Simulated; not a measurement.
**Ti3S2: the effect of target pressure**

Ti3S2:

```
Ti S
1.0
     2.71311    1.56642    3.23762
    -2.71311    1.56642    3.23762
     0.00000   -3.13283    3.23762
Ti S
3 2
Direct
  0.00000 0.33565 0.66434
  0.66434 0.00000 0.33565
  0.33565 0.66434 0.00000
  0.16784 0.16784 0.16784
  0.83216 0.83216 0.83216
```

The cell comes from a database or a generator and needn't be the stable form of this composition.

Alike in all runs:

| Quantity | Value |
| --- | --- |
| Program | unnamed code |
| Task | relaxation of cell and atoms |
| Functional | PBEsol |
| Potentials or basis | built-in PAW |
| Cutoff | 420 eV (not typed: the program's choice for these potentials) |
| k mesh | 6 × 6 × 6 |
| Occupations | fermi-dirac, width 0.05 eV |
| Spin | no spin polarisation |

Each run relaxes the cell or the atoms first.

Q: One run gave: relaxed volume 15.38 Å³/atom. Which target pressure did it use?
A. 2 GPa
B. 20 GPa
C. 10 GPa
D. 30 GPa
E. 5 GPa

A: E.

```tsv
target pressure	relaxed volume (Å³/atom)
0 GPa	15.95
2 GPa	15.71
5 GPa	15.38
10 GPa	14.91
20 GPa	14.13
30 GPa	13.51
```

Caveats: the plane-wave basis is chosen anew once the cell has moved, so the energies of steps on either side of that aren't comparable; the PAW data sets come from PBE, with cores solved anew for the run's functional, which leaves a small shift of forces and pressure; the volume moved by over 15 % (some runs).

Run times: 6 timed runs behind this (PBEsol cell relaxation; inputs of 5 atoms) took 24 to 35 s of wall time each (median 25 s), on 2 threads of Arm Neoverse V2. Launch command: `dft run input.yaml --threads 2 --pin off --max-ram 5632MiB --backend cpu --events-out ev --progress --plain --runs-dir out`. The hosts were shared, and the program was a development build.
